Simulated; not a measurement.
# YbHgH2: from a guess to a relaxed structure, part 3 of 4

The task: take a trial cell of YbHgH2 to zero force and stress.

DFT PBE, scalar-relativistic, plane waves, PAW. Earlier steps stand in the parts before.

**4. Spin check on a coarse mesh**

input.yaml reads:

```yaml
crystal:
  lattice:
    - [4.4723073299, 0.0, 0.0]
    - [0.0, 2.6502782058, 3.1615475791]
    - [0.0, -2.6502782058, 3.1615475791]
  atoms:
    - { symbol: Yb, position: [0.5, 0.5639592927, 0.5639592927], spin: 1.0 }
    - { symbol: Hg, position: [0.0, 0.0102023744, 0.0102023744] }
    - { symbol: H, position: [0.5, 0.5854719584, 0.0613673545] }
    - { symbol: H, position: [0.5, 0.0613673545, 0.5854719584] }
basis:
  ecutwfc: 420
kpoints:
  mp_grid: { grid: [4, 4, 4] }
hamiltonian:
  xc: pbe
scf:
  occupations: { method: gaussian, width: 0.1 }
  lower_state_search: "off"
output:
  forces: true
  stress: true
  eigenvalues: true
  populations: true
magnetization:
  spin_polarized: true
```

Run with:

```sh
> dft run input.yaml --threads 1 --pin off --max-ram 2560MiB --backend cpu --events-out ev --progress --plain --runs-dir out
```

What it wrote, cut to the lines that bear on the results:

```text
[...]
SCF converged after 30 iterations
Magnetization: 0.1332 μB (23.0666 up, 22.9334 down)
Absolute magnetization: 0.1383 μB (∫|ρ↑−ρ↓|, with the PAW one-centre terms)
Spin contamination: 0.0050 ħ² per cell (⟨S²⟩ above its minimum at these occupations)
[...]
        0.211007      -0.000000      -0.000000
       -0.000000      -0.122361       0.000000
       -0.000000       0.000000      -0.228344
  P = ⅓ Tr σ = -0.0466 GPa (-0.466 kbar)
--- Band table (eV; the first three rows and the last of 42) ---
[...]
--- Löwdin populations: 4 sites ---
  site symbol       q [e]    m [muB]
     0     Yb     24.0850     0.1153
     1     Hg     19.2260     0.0021
     2      H      1.2532     0.0066
     3      H      1.2532     0.0066
  spilling = 0.003970 (of n_electrons = 46.000000)
```

Run time: 28 s. Hardware: 1 thread of Arm Neoverse V1, shared host; peak memory 0.4 GiB.

Site by site:

```tsv
atom	moment in the atom's sphere (μB)	Löwdin electrons
Yb1	0.12	24.08
Hg2	0.00	19.23
H3	0.00	1.25
H4	0.00	1.25
```

The Löwdin counts miss 0.18 of the 46 electrons, which the atomic orbitals do not span, so they are no charges.

The same cell is solved with trial moments on Yb. The largest site moment that stays is 0.12 μB and the cell's total 0.13 μB. The workflow keeps spin only above 0.25 μB on a site, so the next run goes without spin.

[end of part 3 of 4]
